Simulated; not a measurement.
# AgB2 (P6/mmm): exact exchange against the cheap answer (a further series), part 2 of 2

How far do hybrid functionals move AgB2 (P6/mmm) from its cheap description, and at what price?

DFT at several levels, plane waves, PAW.

### Step 3. HSE06 form (screening 0.4 Å⁻¹)

File input.yaml:

```yaml
crystal:
  lattice:
    - [2.8442575066, 0.0, 0.0]
    - [-1.4221287533, 2.4631992556, 0.0]
    - [0.0, 0.0, 3.6045385983]
  atoms:
    - { symbol: Ag, position: [0.0, 0.0, 0.0] }
    - { symbol: B, position: [0.3333333333, 0.6666666667, 0.5] }
    - { symbol: B, position: [0.6666666667, 0.3333333333, 0.5] }
basis:
  ecutwfc: 420
  ecutrho_ratio: 4
kpoints:
  mp_grid: { grid: [8, 8, 6] }
hamiltonian:
  xc: { preset: hse06, exx: { coeff: 0.25, omega: 0.4 } }
scf:
  occupations: { method: gaussian, width: 0.05 }
  n_extra_bands: 10
output:
  forces: true
  stress: true
  eigenvalues: true
  populations: true
  dos: { projected: true, de: 0.02 }
```

Command:

```sh
> dft run input.yaml --threads 4 --pin off --max-ram 8192MiB --backend cpu --events-out ev --progress --plain --runs-dir out
```

Standard output:

```text
Warning: output.stress: scf.convergence.dr2_threshold = 1e-7 eV (the SCF's general default) is looser than the 3e-10 eV advised for a printed stress (1e-10 eV for each atom of the cell: 3). What an SCF threshold leaves in a stress goes as its square root, and in the free energy as the threshold itself, and one threshold admits the most on a small cell: of the crystals measured, under no hybrid functional and no lock of the moments, on runs that ended without the residual-converged pass, on stresses that held no estimate of that error, the worst erred by over 100 MPa in a component at 1e-7 eV an atom and by under 5 at 1e-10. Set scf.convergence.dr2_threshold to 3e-10 eV or tighter. The threshold is an SCF's pass mark: one that does not reach it within its budget of iterations ends unconverged, or closes short of it on a stop that the run arms, and scf.convergence.dr2_threshold's page says what that costs each kind of run
Warning: output.stress: scf.exx.energy_threshold = 1e-6 eV is looser than the 3e-8 eV advised for a stress under a hybrid functional (1e-8 eV for each atom of the cell: 3). Every SCF of the exchange loop can meet its threshold on dr2 while the loop round them stops early: no threshold on dr2 bounds what that leaves in the stress. Set scf.exx.energy_threshold to 3e-8 eV or tighter. The threshold is the loop's pass mark: a loop that does not reach it within its budget of cycles ends unconverged, and scf.exx.energy_threshold's page has the law
Warning: RAYON_NUM_THREADS=4 ignored (pool sized by the plan → 4); use --threads N
scf.n_extra_bands = 10 over 13 filled bands (N_el = 25.0): the run solves 23 bands
Engine: dft, aarch64-unknown-linux-gnu
Pseudopotentials: kind: paw
Pseudopotential: Ag, paw, valence charge 19, recommended cutoff 420 eV (normal), Ag.paw
Pseudopotential: B, paw, valence charge 3, recommended cutoff 420 eV (normal), B.paw
Functional definition: unnamed
  parameter a_1 = 0.25
  parameter omega_1 = 0.4/angstrom
  exchange = pbe_x + (-a_1)*pbe_x_sr(omega_1) + a_1*exact_x_sr(omega_1)
  correlation = pbe_c
Crystal: 3 atoms, lattice volume = 25.253 Å³
Basis set: ecut = 420 eV, 493 PW (Γ), exchange–correlation on 40×40×50 points (8 copies of the dense FFT grid, shifted against one another)
Bands: 23, of which v1, the nominal top of the filled ones, is band 13 counted from 1 (12 counted from 0)
Symmetry: 24 space group operations
Space group: P6/mmm (ITA 191), of the structure as read, at distance tolerance 2.9e-5 Å
k-points: 40 of 384
Non-local potential: Ag, projectors of the file, l = 0: 3, l = 1: 2, l = 2: 2, l = 3: 1
Non-local potential: B, projectors of the file, l = 0: 2, l = 1: 2, l = 2: 1
PAW form: soft (Blöchl's): semilocal exchange-correlation on the pseudo side does not see the compensation charge
PAW frozen core: Ag, regenerated for the run's functional, and the local potential with it (the file was generated under x = pbe(κ = 0.804, μ = 0.2195149727645171), c = pbe(β = 0.06672455060314922))
PAW frozen core: B, regenerated for the run's functional, and the local potential with it (the file was generated under x = pbe(κ = 0.804, μ = 0.2195149727645171), c = pbe(β = 0.06672455060314922))
PAW one-centre angular grid: Ag, 590 points (default); XC on 96 Gauss nodes
PAW one-centre angular grid: B, 110 points (default); XC on 64 Gauss nodes
Initial density: superposition of atomic densities (neutral atoms: chi_scale 0, normalization atom), corrected by the library's trained network
Initial wavefunctions: pseudopotential atomic-orbital guess
Functional: x = pbe(κ = 0.804, μ = 0.2195149727645171), c = pbe(β = 0.06672455060314922), warm-up for x = pbe(κ = 0.804, μ = 0.2195149727645171) + 0.25 (exact − pbe) at short range (hse, ω = 0.4 Å⁻¹), c = pbe(β = 0.06672455060314922)
SCF iter   1: F=—  HF=-7899.827645 eV  |F-HF|=—  |Δ(HF+E_count)|=         —  Δρ=6.48e-3  dr2=1.38e-2  ethr=1.77e-3  ⟨swp⟩=8.0  Hψ=4072  notcnv=0
preconditioner: auto → none  [metal: Δε(μ)=0.007 eV  Ē_g=19.201 eV  σ=0.050 eV  W_gap=0.08  n_scr=8 (ndim 8)  ℏωp=30.5 eV  f_vac=0.000  D(μ)=1.58/eV (n_scr^D=20)  sad-step TF]
SCF iter   2: F=—  HF=-7899.825823 eV  |F-HF|=—  |Δ(HF+E_count)|=   1.82e-3  Δρ=4.56e-3  dr2=9.01e-3  ethr=5.52e-5  ⟨swp⟩=2.6  Hψ=1571  notcnv=0  defer=5
iter 3 solved again at ethr=1.48e-6 eV; its pass at ethr=3.61e-5 eV (dr2=3.70e-4 eV) is discarded
SCF iter   3: F=—  HF=-7899.822782 eV  |F-HF|=—  |Δ(HF+E_count)|=   3.04e-3  Δρ=1.50e-3  dr2=3.60e-4  ethr=1.48e-6  ⟨swp⟩=2.0  Hψ=3307  notcnv=0  defer=1
SCF iter   4: F=—  HF=-7899.822640 eV  |F-HF|=—  |Δ(HF+E_count)|=   1.42e-4  Δρ=3.24e-4  dr2=1.75e-5  ethr=1.44e-6  ⟨swp⟩=3.0  Hψ=1712  notcnv=0  defer=1
SCF iter   5: F=—  HF=-7899.822639 eV  |F-HF|=—  |Δ(HF+E_count)|=   1.38e-6  Δρ=4.58e-5  dr2=3.17e-7  ethr=7.01e-8  ⟨swp⟩=2.2  Hψ=1426  notcnv=0
SCF iter   6: F=—  HF=-7899.822639 eV  |F-HF|=—  |Δ(HF+E_count)|=   5.04e-8  Δρ=7.12e-6  dr2=3.33e-9  ethr=1.27e-9  ⟨swp⟩=3.0  Hψ=1685  notcnv=0
SCF iter   7: F=-7899.822639 eV  HF=-7899.822639 eV  |F-HF|=7.64e-11  |Δ(HF+E_count)|=   2.41e-9  Δρ=9.90e-7  dr2=1.17e-10  ethr=1.33e-11  ⟨swp⟩=3.0  Hψ=1710  notcnv=0
SCF 1 converged in 7 iterations: F = -7899.822639 eV  dr2 = 1.17e-10
Initial density: handed on by an earlier stage of this run
Initial wavefunctions: those handed on with the density
Functional: x = pbe(κ = 0.804, μ = 0.2195149727645171) + 0.25 (exact − pbe) at short range (hse, ω = 0.4 Å⁻¹), c = pbe(β = 0.06672455060314922)
Exchange kernel: α = 0.2500, screened, ω = 0.4000 Å⁻¹, Wigner–Seitz truncation, v(0) = 282.7364 eV·Å³, q-mesh 8×8×6, nearest image of the exchange supercell L = 21.63 Å, pair-density grid 15×15×18, without the augmentation charges, whose exchange is taken in its separable form by FFT convolution over the k-point mesh (sized by the pseudopotential files, 18×18×25 at the most), smooth part of the exact exchange by density-matrix convolution
Frozen-core exchange: fock
iter 1 solved again at ethr=2.45e-4 eV; its pass at ethr=1.00e-1 eV (dr2=6.12e-2 eV) is discarded
SCF iter   1: F=—  HF=-7903.139276 eV  |F-HF|=—  |Δ(HF+E_count)|=         —  Δρ=1.40e-2  dr2=6.96e-2  ethr=2.45e-4  ⟨swp⟩=3.6  Hψ=3834  notcnv=0
preconditioner: auto → none  [insulator: Δε(μ)=0.051 eV  Ē_g=20.939 eV  σ=0.050 eV  W_gap=0.51  n_scr=8 (ndim 8)  ℏωp=30.5 eV  f_vac=0.000  D(μ)=0.96/eV (n_scr^D=8)]
SCF iter   2: F=—  HF=-7903.124937 eV  |F-HF|=—  |Δ(HF+E_count)|=   1.43e-2  Δρ=8.81e-3  dr2=2.31e-2  ethr=2.45e-4  ⟨swp⟩=3.1  Hψ=2253  notcnv=0
SCF iter   3: F=—  HF=-7903.119522 eV  |F-HF|=—  |Δ(HF+E_count)|=   5.42e-3  Δρ=1.87e-3  dr2=7.58e-4  ethr=6.70e-5  ⟨swp⟩=3.0  Hψ=1938  notcnv=0
SCF iter   4: F=—  HF=-7903.122394 eV  |F-HF|=—  |Δ(HF+E_count)|=   2.87e-3  Δρ=8.79e-4  dr2=2.08e-4  ethr=1.61e-6  ⟨swp⟩=3.0  Hψ=1673  notcnv=0
SCF iter   5: F=-7903.122334 eV  HF=-7903.122334 eV  |F-HF|=4.07e-7  |Δ(HF+E_count)|=   6.04e-5  Δρ=7.17e-5  dr2=2.05e-6  ethr=7.78e-7  ⟨swp⟩=2.6  Hψ=1480  notcnv=0
SCF 2 stopped early in 5 iterations: F = -7903.122334 eV  dr2 = 2.05e-6
hybrid outer 1: dexx = +3.171e-3 eV, tail = 1.33e-5 eV
Exchange kernel: α = 0.2500, screened, ω = 0.4000 Å⁻¹, Wigner–Seitz truncation, v(0) = 282.7364 eV·Å³, q-mesh 8×8×6, nearest image of the exchange supercell L = 21.63 Å, pair-density grid 15×15×18, without the augmentation charges, whose exchange is taken in its separable form by FFT convolution over the k-point mesh (sized by the pseudopotential files, 18×18×25 at the most), smooth part of the exact exchange by density-matrix convolution
Frozen-core exchange: fock
SCF iter   1: F=—  HF=-7903.122396 eV  |F-HF|=—  |Δ(HF+E_count)|=         —  Δρ=8.64e-5  dr2=1.44e-6  ethr=2.67e-7  ⟨swp⟩=4.9  Hψ=2599  notcnv=0
preconditioner: auto → none  [insulator: Δε(μ)=0.053 eV  Ē_g=20.810 eV  σ=0.050 eV  W_gap=0.51  n_scr=8 (ndim 8)  ℏωp=30.5 eV  f_vac=0.000  D(μ)=1.06/eV (n_scr^D=8)]
SCF iter   2: F=—  HF=-7903.122396 eV  |F-HF|=—  |Δ(HF+E_count)|=   3.66e-7  Δρ=1.88e-5  dr2=3.96e-8  ethr=5.29e-9  ⟨swp⟩=3.0  Hψ=1575  notcnv=0
SCF iter   3: F=-7903.122396 eV  HF=-7903.122396 eV  |F-HF|=5.84e-9  |Δ(HF+E_count)|=   1.09e-7  Δρ=6.43e-6  dr2=8.09e-9  ethr=1.06e-10  ⟨swp⟩=3.5  Hψ=2084  notcnv=0  defer=4
SCF 3 converged in 3 iterations: F = -7903.122396 eV  dr2 = 8.09e-9
  Residual-converged pass: ⟨swp⟩=2.0  Hψ=1414  notcnv=0  max |occ|·‖R‖ = 2.3e-6 eV (tolerance 2.4e-6 eV)  dr2=8.10e-9  dr2_onsite=7.25e-10  max |Δocc| = 2.3e-12
hybrid outer 2: dexx = +2.049e-7 eV, tail = 2.43e-8 eV, Δε = 2.27e-3 eV (about 1.11e-4 eV left of the loop's levels)
hybrid SCF converged: 2 outer / 8 inner (+7 warm-up), last move |dexx| = 2.05e-7 eV, tail = 2.43e-8 eV
Stability not checked: this state was not tested for a lower state beside it, because the functional holds exact exchange (a hybrid, or Hartree-Fock), whose exchange loop this test does not read (fock_operator; see scf.lower_state_search)
Free energy (F): -7903.122396 eV
Frozen-core exchange: fock
Harris-Foulkes:  -7903.122396 eV  (|F-HF|=5.84e-9)
Internal energy: -7903.121065 eV  (E = F + TS)
E sigma→0 (E₀):  -7903.121731 eV
Entropy (-TS):   -0.001331 eV (-0.444 meV/atom)
Fermi energy:    17.874550 eV
--- Per-component energies (eV) ---
  E_band       = -210.783402
  E_kinetic    = 636.434650
  E_local      = -2395.617537  (includes V_loc(G=0)·N_el)
  E_nonlocal   = 106.735223
  E_hartree    = 1114.251103
  E_xc         = -209.806897
  E_vxc        = -258.398183  (∫ρ·V_xc dr)
  E_exx        = -82.300768  (= α·E_x^exact, valence–valence)
  E_paw        = -4024.886388  (= ΣΔE_a)
  E_vpaw       = -363.835977  (= ΣTr[D̂ρ^β])
  E_aug_tail   = 0.000301  (compensation charges beyond the density's cutoff)
  E_ewald      = -3047.329124
  E_core_change = -0.601627  (= ΣΔE_core)
  E_smearing   = -0.001331  (= −TS)
  E_closure    = 0.000000  (closes the sum)
  Σ components = -7903.122396   (vs F -7903.122396, Δ=0.00e0)
--- Forces (eV/Å), atoms counted from 1 ---
  atom   1  Ag     0.00000000    -0.00000000     0.00000000
  atom   2  B      0.00000000    -0.00000000     0.00000000
  atom   3  B      0.00000000     0.00000000     0.00000000
  max |Σ_I F_I| component: 4.63e-17 eV/Å
--- Stress (GPa, compression-positive) ---
       57.207575      -0.000000       0.000000
       -0.000000      57.207575       0.000000
        0.000000       0.000000      58.137974
  P = ⅓ Tr σ = 57.5177 GPa (575.177 kbar)
--- Band table (eV; the first three rows and the last of 40) ---
  k-point 0: bands = ["-79.3904", "-41.5245", "-41.5130", "-41.5130", "2.4403", "9.9631", "11.0853", "11.0853", "12.5469", "12.5469", "13.1175", "19.3166", "19.3166", "21.6248", "26.1292", "26.1292", "28.8553", "30.4996", "37.3352", "38.1509", "38.1509", "42.0935", "42.1955"]
  k-point 1: bands = ["-79.3904", "-41.5261", "-41.5128", "-41.5128", "2.7344", "9.6604", "11.1478", "11.1478", "12.4064", "12.4625", "12.4625", "19.1317", "19.1317", "23.1334", "26.6019", "26.6019", "28.5117", "30.9286", "36.2455", "38.5246", "38.5246", "40.8151", "42.1173"]
  k-point 2: bands = ["-79.3903", "-41.5292", "-41.5123", "-41.5123", "3.4877", "8.5868", "11.2792", "11.2792", "11.6825", "12.3009", "12.3009", "18.7662", "18.7662", "26.4416", "27.6906", "27.6906", "28.0567", "31.5587", "34.0872", "37.5906", "39.2586", "39.2586", "39.8970"]
  k-point 39: bands = ["-79.3719", "-41.6582", "-41.6118", "-41.5062", "7.1460", "8.2759", "10.3993", "11.0459", "11.3303", "12.5433", "15.4472", "15.8273", "17.1727", "19.5469", "23.2158", "30.0390", "32.1280", "33.5563", "33.9519", "34.1226", "42.2817", "42.2980", "42.4935"]
--- Löwdin populations: 3 sites ---
  site symbol       q [e]
     0     Ag     17.9937
     1      B      3.4749
     2      B      3.4749
  spilling = 0.002259 (of n_electrons = 25.000000)
```

Run time: 14 s. Hardware: 4 threads of Arm Neoverse V1, shared host; peak memory 1.4 GiB.

In short: volume 8.418 Å³/atom, pressure 57.52 GPa, a metal on this mesh.

The density of states, summed over windows 1 eV wide (Fermi level at zero):

```csv
from,to,total,Ag 4d,B 2p
-7,-6,2.84,2.25,0.52
-6,-5,1.66,1.45,0.17
-5,-4,1.52,1.17,0.28
-4,-3,1.21,0.64,0.48
-3,-2,0.93,0.34,0.50
-2,-1,0.88,0.25,0.51
-1,0,1.24,0.26,0.86
0,1,0.64,0.09,0.50
1,2,0.21,0.04,0.14
2,3,0.32,0.05,0.21
3,4,0.35,0.04,0.23
4,5,0.56,0.04,0.29
5,6,0.51,0.03,0.23
```

Below -7 eV the file holds 4.7 more states, down to its end at -10 eV.

The projection uses the shells of the potentials' files: it has no valence p orbitals on Ag, so such weight is missing from the shares.

### Step 4. HISS

Changes to input.yaml since step 3:

```diff
@@ -15,3 +15,3 @@
 hamiltonian:
-  xc: { preset: hse06, exx: { coeff: 0.25, omega: 0.4 } }
+  xc: hiss
 scf:
@@ -19,2 +19,3 @@
   n_extra_bands: 10
+  exx: { singularity: none }
 output:
```

Command:

```sh
> dft run input.yaml --threads 4 --pin off --max-ram 8192MiB --backend cpu --events-out ev --progress --plain --runs-dir out
```

Standard output, shortened:

```text
Warning: output.stress: scf.convergence.dr2_threshold = 1e-7 eV (the SCF's general default) is looser than the 3e-10 eV advised for a printed stress (1e-10 eV for each atom of the cell: 3). What an SCF threshold leaves in a stress goes as its square root, and in the free energy as the [...]
Warning: output.stress: scf.exx.energy_threshold = 1e-6 eV is looser than the 3e-8 eV advised for a stress under a hybrid functional (1e-8 eV for each atom of the cell: 3). Every SCF of the exchange loop can meet its threshold on dr2 while the loop round them stops early: no threshold on [...]
Warning: RAYON_NUM_THREADS=4 ignored (pool sized by the plan → 4); use --threads N
scf.n_extra_bands = 10 over 13 filled bands (N_el = 25.0): the run solves 23 bands
[...]
[... 3 set-up lines as earlier in the session ...]
Functional definition: HISS
[...]
Crystal: 3 atoms, lattice volume = 25.253 Å³
Basis set: ecut = 420 eV, 493 PW (Γ), exchange–correlation on 40×40×50 points (8 copies of the dense FFT grid, shifted against one another)
[...]
hybrid outer 2: dexx = +4.249e-7 eV, tail = 1.40e-8 eV, Δε = 2.71e-3 eV (about 9.06e-5 eV left of the loop's levels)
hybrid SCF converged: 2 outer / 13 inner (+6 warm-up), last move |dexx| = 4.25e-7 eV, tail = 1.40e-8 eV
Stability not checked: this state was not tested for a lower state beside it, because the functional holds exact exchange (a hybrid, or Hartree-Fock), whose exchange loop this test does not read (fock_operator; see scf.lower_state_search)
Free energy (F): -7899.097376 eV
Frozen-core exchange: fock
[...]
E sigma→0 (E₀):  -7899.096399 eV
Entropy (-TS):   -0.001954 eV (-0.651 meV/atom)
Fermi energy:    17.531790 eV
[...]
--- Forces (eV/Å), atoms counted from 1 ---
  atom   1  Ag     0.00000000    -0.00000000     0.00000000
  atom   2  B      0.00000000    -0.00000000     0.00000000
  atom   3  B      0.00000000     0.00000000     0.00000000
[...]
--- Stress (GPa, compression-positive) ---
       55.784632      -0.000000       0.000000
       -0.000000      55.784632       0.000000
        0.000000       0.000000      56.560176
  P = ⅓ Tr σ = 56.0431 GPa (560.431 kbar)
--- Band table (eV; the first three rows and the last of 40) ---
[... band rows left out ...]
[...]
--- Löwdin populations: 3 sites ---
  site symbol       q [e]
     0     Ag     17.9984
     1      B      3.4731
     2      B      3.4731
  spilling = 0.002215 (of n_electrons = 25.000000)
```

Wall time 18 s (4 threads of Arm Neoverse V1, shared host); peak memory 2 GiB.

Result: volume 8.418 Å³/atom, pressure 56.04 GPa, metallic.

States per cell in windows of 1 eV (zero at the Fermi level), total and by projection:

```csv
from,to,total,Ag 4d,B 2p
-7,-6,2.03,1.76,0.24
-6,-5,1.70,1.43,0.21
-5,-4,0.95,0.53,0.34
-4,-3,0.95,0.43,0.45
-3,-2,0.98,0.32,0.55
-2,-1,0.63,0.16,0.39
-1,0,1.15,0.23,0.82
0,1,0.58,0.08,0.45
1,2,0.20,0.04,0.14
2,3,0.20,0.03,0.13
3,4,0.33,0.04,0.21
4,5,0.35,0.03,0.22
5,6,0.55,0.04,0.27
```

Below -7 eV the file holds 6.0 more states, down to its end at -10 eV.

The projection uses the shells of the potentials' files: it has no valence p orbitals on Ag, so such weight is missing from the shares.

### Step 5. All levels side by side

The summary covers parts 1 to 2.

| level | exact exchange | gap on the mesh (eV) | change of gap (eV) | pressure (GPa) | wall time | CPU time |
| --- | --- | --- | --- | --- | --- | --- |
| PBE (earlier series) | 0.00 | metal | 0 | 58.8 | 0.54 s | 1.7 s |
| HSE06 form (fraction 0.15) | 0.15 | metal | 0 | 57.7 | 13 s | 45 s |
| HSE06 form (screening 0.4 Å⁻¹) | 0.25 | metal | 0 | 57.5 | 14 s | 46 s |
| HISS | by range | metal | 0 | 56.0 | 18 s | 61 s |

Changes count from PBE. Times are on 4 threads of Arm Neoverse V1, shared host; the hybrid runs also made densities of states.

Every hybrid shown leaves the cell metallic on this mesh. The pressure spans 56.0 to 58.8 GPa, negative where a level wants a smaller cell on this coarse mesh, whose own error is in all of them. «metal» means no gap on the mesh; bands that overlap can still move apart without opening one. The median run with exact exchange took 27 times the CPU time of the cheap one. Gaps are over this coarse mesh alone, and total energies of different levels can't be compared. The program warned that the SCF threshold is loose for the stress of this hybrid run. For a metal under a hybrid functional this mesh is coarse.
